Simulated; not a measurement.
**C2H8AlB: single points with varied inputs**

How do the results and run time of C2H8AlB respond when the settings are drawn wide?

Computed with an electronic-structure code, Gaussian basis. Level: the settings change from run to run.

**1. The relaxed structure**

An earlier PBE0-D4 in a triple-zeta def2 set relaxation fixed the geometry.

SMILES `CB[CH2][AlH2]`, 12 atoms, charge 0, spin multiplicity 1.

Atoms are counted from 1 here; the program's logs count them from 0.

Bond lengths: C1–B2 1.566 Å, C1–H5 1.093 Å, C1–H6 1.096 Å, C1–H7 1.098 Å, B2–C3 1.524 Å, B2–H8 1.206 Å, C3–Al4 1.973 Å, C3–H9 1.097 Å, C3–H10 1.093 Å, Al4–H11 1.586 Å, Al4–H12 1.585 Å. Angles: B2–C1–H5 115.1°, B2–C1–H6 111.6°, B2–C1–H7 108.4°, H5–C1–H6 108.7°, H5–C1–H7 107.8°, H6–C1–H7 104.6°, C1–B2–C3 123.6°, C1–B2–H8 117.8°, C3–B2–H8 118.5°, B2–C3–Al4 105.1°, B2–C3–H9 115.0°, B2–C3–H10 116.0°, Al4–C3–H9 102.5°, Al4–C3–H10 103.6°, H9–C3–H10 112.5°, C3–Al4–H11 119.5°, C3–Al4–H12 120.0°, H11–Al4–H12 120.5°.

**2. B97M-V/pcseg-2**

Options: multiplicity 3.

Input file in.yaml:

```yaml
crystal:
  periodic: [false, false, false]
  atoms:
    - {symbol: C, position_ang: [-0.791557, 1.530786, -0.453572]}
    - {symbol: B, position_ang: [-0.188107, 0.612694, 0.662286]}
    - {symbol: C, position_ang: [1.030079, -0.278039, 0.452487]}
    - {symbol: Al, position_ang: [0.308947, -1.986419, -0.220179]}
    - {symbol: H, position_ang: [-0.293979, 1.468270, -1.424438]}
    - {symbol: H, position_ang: [-1.862406, 1.343371, -0.593821]}
    - {symbol: H, position_ang: [-0.735343, 2.573202, -0.113121]}
    - {symbol: H, position_ang: [-0.761249, 0.563737, 1.722423]}
    - {symbol: H, position_ang: [1.699090, 0.033884, -0.358631]}
    - {symbol: H, position_ang: [1.574575, -0.567174, 1.355600]}
    - {symbol: H, position_ang: [-0.046179, -2.131318, -1.759115]}
    - {symbol: H, position_ang: [0.143130, -3.218196, 0.764080]}
basis:
  gaussian: {orbitals: pcseg-2}
magnetization: {spin_polarized: true, initial_magnetization: 2}
hamiltonian: {xc: {name: B97M-V}}
output: {forces: true}
```

On the command line:

```sh
$ dft run in.yaml --threads 2 --pin off --events-out ev --progress --plain --max-ram 4352MiB
```

The program printed, shortened:

```text
Functional definition: B97M-V
  name "B97M-V"
  cite "Mardirossian & Head-Gordon, J. Chem. Phys. 142, 074111 (2015) doi:10.1063/1.4907719"
  cite "Becke, J. Chem. Phys. 107, 8554 (1997) doi:10.1063/1.475007"
  cite "Vydrov & Van Voorhis, J. Chem. Phys. 133, 244103 (2010) doi:10.1063/1.3521275"
  # Of w^i u^j: cxij and so on, Table III.
[...]
  gx(w, u) = cx00 + cx01*u + cx02*u^2 + (cx10 + cx11*u)*w
  gss(w, u) = css00 + css02*u^2 + css10*w + (css32*w^3 + css42*w^4)*u^2
  gos(w, u) = cos00 + cos01*u + cos03*u^3 + cos10*w + cos32*w^3*u^2
[...]
      + integral(e_c_pw_mod_opposite_spin*gos(b97_w_opposite, b97_u_opposite)) + vv10(b, c)
1174 factors; their error is unknown
[...]
mean field -9473.24644697 eV, -348.1353857289 hartree, gradient 3.2e-5 eV, S^2 2.004994; 8 other end points of the search recorded, 0 dependent functions left out
[...]
reference -9473.24654611 eV, -348.1353893726 hartree; 20, 18 occupied and 216, 218 virtual orbitals, 1174 factors
Total energy: -9473.24654611 eV, -348.1353893726 hartree
Atom 0 at    -0.791557     1.530786    -0.453572 Å, force     0.500317     0.253535     0.214456 eV/Å
Atom 1 at    -0.188107     0.612694     0.662286 Å, force    -3.398716    -0.098899    -0.543727 eV/Å
Atom 2 at     1.030079    -0.278039     0.452487 Å, force     3.262656     0.773858     0.484024 eV/Å
Atom 3 at     0.308947    -1.986419    -0.220179 Å, force    -1.265460    -1.280727    -0.541565 eV/Å
Atom 4 at    -0.293979     1.468270    -1.424438 Å, force    -0.190181     0.012386     0.095737 eV/Å
Atom 5 at    -1.862406     1.343371    -0.593821 Å, force     0.218161    -0.069612     0.000251 eV/Å
Atom 6 at    -0.735343     2.573202    -0.113121 Å, force    -0.020861    -0.126746    -0.163952 eV/Å
Atom 7 at    -0.761249     0.563737     1.722423 Å, force     0.513955     0.050395     0.147648 eV/Å
Atom 8 at     1.699090     0.033884    -0.358631 Å, force     0.104237    -0.109761     0.394300 eV/Å
Atom 9 at     1.574575    -0.567174     1.355600 Å, force     0.117782    -0.109773    -0.401508 eV/Å
Atom 10 at    -0.046179    -2.131318    -1.759115 Å, force     0.081334     0.451928    -0.094228 eV/Å
Atom 11 at     0.143130    -3.218196     0.764080 Å, force     0.076777     0.253415     0.408564 eV/Å
Dipole moment:     0.361797     0.357119     0.044280 e Å
```

Wall time 35 s (2 threads of AMD EPYC 7B13, shared host); peak memory 0.63 GiB.

Largest force 3.443 eV/Å, dipole 2.45 D, ⟨S²⟩ 2.005.

**3. r2SCAN0/def2-SVP**

This run has charge -1, multiplicity 2, atoms shaken by 0.15 Å, high accuracy.

Input file in.yaml:

```yaml
crystal:
  periodic: [false, false, false]
  atoms:
    - {symbol: C, position_ang: [-0.737673, 1.371996, -0.735123]}
    - {symbol: B, position_ang: [-0.319512, 0.657002, 0.596045]}
    - {symbol: C, position_ang: [0.877406, -0.297492, 0.328516]}
    - {symbol: Al, position_ang: [0.370222, -1.869204, -0.231912]}
    - {symbol: H, position_ang: [-0.433453, 1.498495, -1.298142]}
    - {symbol: H, position_ang: [-1.649696, 1.361487, -0.426876]}
    - {symbol: H, position_ang: [-0.650196, 2.606920, -0.108695]}
    - {symbol: H, position_ang: [-0.693693, 0.980031, 1.723317]}
    - {symbol: H, position_ang: [1.569254, -0.016144, -0.227964]}
    - {symbol: H, position_ang: [1.835088, -0.486183, 1.387684]}
    - {symbol: H, position_ang: [0.128014, -2.240821, -1.773617]}
    - {symbol: H, position_ang: [0.351207, -3.090791, 0.567758]}
basis:
  gaussian: {orbitals: def2-SVP}
total_charge: -1
magnetization: {spin_polarized: true, initial_magnetization: 1}
hamiltonian: {xc: {name: r2SCAN0}}
accuracy: high
```

The command is unchanged.

The program printed, shortened:

```text
Functional definition: r2SCAN0
  name "r2SCAN0"
  cite "Bursch, Neugebauer, Ehlert & Grimme, J. Chem. Phys. 156, 134105 (2022) doi:10.1063/5.0086040"
  cite "Furness, Kaplan, Ning, Perdew & Sun, J. Phys. Chem. Lett. 11, 8208 (2020) doi:10.1021/acs.jpclett.0c02405"
  cite "Furness, Kaplan, Ning, Perdew & Sun, J. Phys. Chem. Lett. 11, 9248 (2020) doi:10.1021/acs.jpclett.0c03077"
  parent r2scan
[...]
2393 factors; integrals over basis functions are off by at most 3.8e-9 eV
[...]
mean field -9456.44774907 eV, -347.5180449678 hartree, gradient 6.3e-8 eV, S^2 0.758657; 0 other end points of the search recorded, 0 dependent functions left out
reference -9456.44775151 eV, -347.5180450576 hartree; 20, 19 occupied and 80, 81 virtual orbitals, 2393 factors
Total energy: -9456.44775151 eV, -347.5180450576 hartree
```

Wall time 16 s (2 threads of AMD EPYC 7B13, shared host); peak memory 0.75 GiB.

⟨S²⟩ 0.759.

**4. B97/cc-pVTZ**

This run has density fitting with def2-universal-jkfit.

Input file in.yaml:

```yaml
crystal:
  periodic: [false, false, false]
  atoms:
    - {symbol: C, position_ang: [-0.791557, 1.530786, -0.453572]}
    - {symbol: B, position_ang: [-0.188107, 0.612694, 0.662286]}
    - {symbol: C, position_ang: [1.030079, -0.278039, 0.452487]}
    - {symbol: Al, position_ang: [0.308947, -1.986419, -0.220179]}
    - {symbol: H, position_ang: [-0.293979, 1.468270, -1.424438]}
    - {symbol: H, position_ang: [-1.862406, 1.343371, -0.593821]}
    - {symbol: H, position_ang: [-0.735343, 2.573202, -0.113121]}
    - {symbol: H, position_ang: [-0.761249, 0.563737, 1.722423]}
    - {symbol: H, position_ang: [1.699090, 0.033884, -0.358631]}
    - {symbol: H, position_ang: [1.574575, -0.567174, 1.355600]}
    - {symbol: H, position_ang: [-0.046179, -2.131318, -1.759115]}
    - {symbol: H, position_ang: [0.143130, -3.218196, 0.764080]}
basis:
  gaussian: {orbitals: cc-pVTZ, fitting: {mean_field: def2-universal-jkfit}}
hamiltonian: {xc: {name: B97}}
output: {forces: true}
```

Same command.

The program printed, shortened:

```text
Functional definition: B97
  name "B97"
  cite "Becke, J. Chem. Phys. 107, 8554 (1997) doi:10.1063/1.475007"
[...]
      + integral(e_c_pw_opposite_spin*poly(b97_u_opposite, cos0, cos1, cos2))
497 factors; integrals over basis functions are off by at most 1.2e0 eV
[...]
mean field -9477.11147469 eV, -348.2774228780 hartree, gradient 5.5e-5 eV, S^2 0.000000; 0 other end points of the search recorded, 0 dependent functions left out
[...]
reference -9477.11150762 eV, -348.2774240880 hartree; 19, 19 occupied and 217, 217 virtual orbitals, 497 factors
Total energy: -9477.11150762 eV, -348.2774240880 hartree
Atom 0 at    -0.791557     1.530786    -0.453572 Å, force    -0.059476     0.087165    -0.083950 eV/Å
Atom 1 at    -0.188107     0.612694     0.662286 Å, force    -0.077613     0.016448     0.192980 eV/Å
Atom 2 at     1.030079    -0.278039     0.452487 Å, force     0.159557     0.030598     0.040873 eV/Å
Atom 3 at     0.308947    -1.986419    -0.220179 Å, force    -0.041258    -0.166808    -0.055042 eV/Å
Atom 4 at    -0.293979     1.468270    -1.424438 Å, force     0.002981     0.012275    -0.034636 eV/Å
Atom 5 at    -1.862406     1.343371    -0.593821 Å, force    -0.041287     0.002593    -0.017584 eV/Å
Atom 6 at    -0.735343     2.573202    -0.113121 Å, force    -0.002128     0.047407    -0.000497 eV/Å
Atom 7 at    -0.761249     0.563737     1.722423 Å, force     0.018617     0.003156    -0.035590 eV/Å
Atom 8 at     1.699090     0.033884    -0.358631 Å, force     0.032501     0.011677     0.000913 eV/Å
Atom 9 at     1.574575    -0.567174     1.355600 Å, force     0.028449     0.008046     0.012758 eV/Å
Atom 10 at    -0.046179    -2.131318    -1.759115 Å, force    -0.012451    -0.013971    -0.041374 eV/Å
Atom 11 at     0.143130    -3.218196     0.764080 Å, force    -0.007893    -0.038585     0.021150 eV/Å
Dipole moment:     0.158592    -0.002379    -0.060213 e Å
```

It took 7 s on 2 threads of AMD EPYC 7B13, shared host.

Largest force 0.209 eV/Å, dipole 0.81 D.

**5. wB97/def2-TZVPP**

Set apart from the defaults: charge +1, multiplicity 2, high accuracy.

in.yaml, as its differences from that of step 4:

```diff
@@ -16,4 +16,7 @@
 basis:
-  gaussian: {orbitals: cc-pVTZ, fitting: {mean_field: def2-universal-jkfit}}
-hamiltonian: {xc: {name: B97}}
+  gaussian: {orbitals: def2-TZVPP}
+total_charge: 1
+magnetization: {spin_polarized: true, initial_magnetization: 1}
+hamiltonian: {xc: {name: wB97}}
+accuracy: high
 output: {forces: true}
```

Launched as before.

The program printed, shortened:

```text
Functional definition: wB97
  name "wB97"
  cite "Chai & Head-Gordon, J. Chem. Phys. 128, 084106 (2008) doi:10.1063/1.2834918"
  cite "Becke, J. Chem. Phys. 107, 8554 (1997) doi:10.1063/1.475007"
[...]
  # The coefficients of nought are those of the uniform gas.
[...]
      + integral(e_c_pw_opposite_spin*poly(b97_u_opposite, 1, cos1, cos2, cos3, cos4))
4373 factors; integrals over basis functions are off by at most 3.4e-8 eV
858 factors; integrals over basis functions are off by at most 2.1e-9 eV
[...]
mean field -9467.76965412 eV, -347.9341173043 hartree, gradient 2.3e-8 eV, S^2 0.759740; 6 other end points of the search recorded, 0 dependent functions left out
[...]
reference -9467.76965283 eV, -347.9341172568 hartree; 19, 18 occupied and 228, 229 virtual orbitals, 4373 factors
Total energy: -9467.76965283 eV, -347.9341172568 hartree
[...]
Atom 2 at     1.030079    -0.278039     0.452487 Å, force     2.939397     0.865002     0.553570 eV/Å
Atom 3 at     0.308947    -1.986419    -0.220179 Å, force    -1.139975    -2.480041    -1.061748 eV/Å
Atom 4 at    -0.293979     1.468270    -1.424438 Å, force    -0.075336     0.042426    -0.045767 eV/Å
Atom 5 at    -1.862406     1.343371    -0.593821 Å, force    -0.033596    -0.109627     0.152890 eV/Å
Atom 6 at    -0.735343     2.573202    -0.113121 Å, force    -0.056385    -0.043947     0.022110 eV/Å
Atom 7 at    -0.761249     0.563737     1.722423 Å, force     0.494714    -0.063614    -0.011411 eV/Å
Atom 8 at     1.699090     0.033884    -0.358631 Å, force     0.077936    -0.327305    -0.149296 eV/Å
Atom 9 at     1.574575    -0.567174     1.355600 Å, force     0.077763    -0.339756    -0.055613 eV/Å
Atom 10 at    -0.046179    -2.131318    -1.759115 Å, force     0.230588     0.606177     0.245563 eV/Å
Atom 11 at     0.143130    -3.218196     0.764080 Å, force     0.246857     0.605856     0.265850 eV/Å
Dipole moment:     0.404581    -0.241072     0.083535 e Å
```

Wall time 85 s (2 threads of AMD EPYC 7B13, shared host); peak memory 2.6 GiB.

Largest force 3.959 eV/Å, ⟨S²⟩ 0.760.

**6. wB97/6-31G***

This run has relativity set to none, the search for lower states set to light.

in.yaml, as its differences from that of step 5:

```diff
@@ -16,7 +16,5 @@
 basis:
-  gaussian: {orbitals: def2-TZVPP}
-total_charge: 1
-magnetization: {spin_polarized: true, initial_magnetization: 1}
-hamiltonian: {xc: {name: wB97}}
-accuracy: high
+  gaussian: {orbitals: "6-31G*"}
+hamiltonian: {xc: {name: wB97}, pseudopotentials: {relativity: none}}
+scf: {lower_state_search: light}
 output: {forces: true}
```

Launched as before.

The program printed, shortened:

```text
Functional definition: wB97
  name "wB97"
  cite "Chai & Head-Gordon, J. Chem. Phys. 128, 084106 (2008) doi:10.1063/1.2834918"
  cite "Becke, J. Chem. Phys. 107, 8554 (1997) doi:10.1063/1.475007"
[...]
  # The coefficients of nought are those of the uniform gas.
[...]
      + integral(e_c_pw_opposite_spin*poly(b97_u_opposite, 1, cos1, cos2, cos3, cos4))
1039 factors; their error is unknown
355 factors; integrals over basis functions are off by at most 1.6e-5 eV
[...]
mean field -9476.12149530 eV, -348.2410418063 hartree, gradient 4.9e-5 eV, S^2 0.000000; 0 other end points of the search recorded, 0 dependent functions left out
[...]
reference -9476.12148363 eV, -348.2410413777 hartree; 19, 19 occupied and 61, 61 virtual orbitals, 1039 factors
Total energy: -9476.12148363 eV, -348.2410413777 hartree
[...]
Atom 2 at     1.030079    -0.278039     0.452487 Å, force     0.122107    -0.437656    -0.152547 eV/Å
Atom 3 at     0.308947    -1.986419    -0.220179 Å, force     0.009907     0.067526     0.029629 eV/Å
Atom 4 at    -0.293979     1.468270    -1.424438 Å, force     0.075505    -0.014911    -0.144186 eV/Å
Atom 5 at    -1.862406     1.343371    -0.593821 Å, force    -0.111142    -0.035425    -0.030078 eV/Å
Atom 6 at    -0.735343     2.573202    -0.113121 Å, force     0.024872     0.099343     0.017821 eV/Å
Atom 7 at    -0.761249     0.563737     1.722423 Å, force    -0.080115    -0.000078     0.130402 eV/Å
Atom 8 at     1.699090     0.033884    -0.358631 Å, force     0.094890     0.109789    -0.044543 eV/Å
Atom 9 at     1.574575    -0.567174     1.355600 Å, force     0.090050     0.048324     0.117732 eV/Å
Atom 10 at    -0.046179    -2.131318    -1.759115 Å, force    -0.014875    -0.011990    -0.057265 eV/Å
Atom 11 at     0.143130    -3.218196     0.764080 Å, force    -0.006051    -0.049751     0.027128 eV/Å
Dipole moment:     0.143606    -0.013052    -0.062271 e Å
```

Run time: 3.3 s. Hardware: 2 threads of AMD EPYC 7B13, shared host.

Largest force 0.479 eV/Å, dipole 0.75 D.

(Continued in part 2 of 2.)
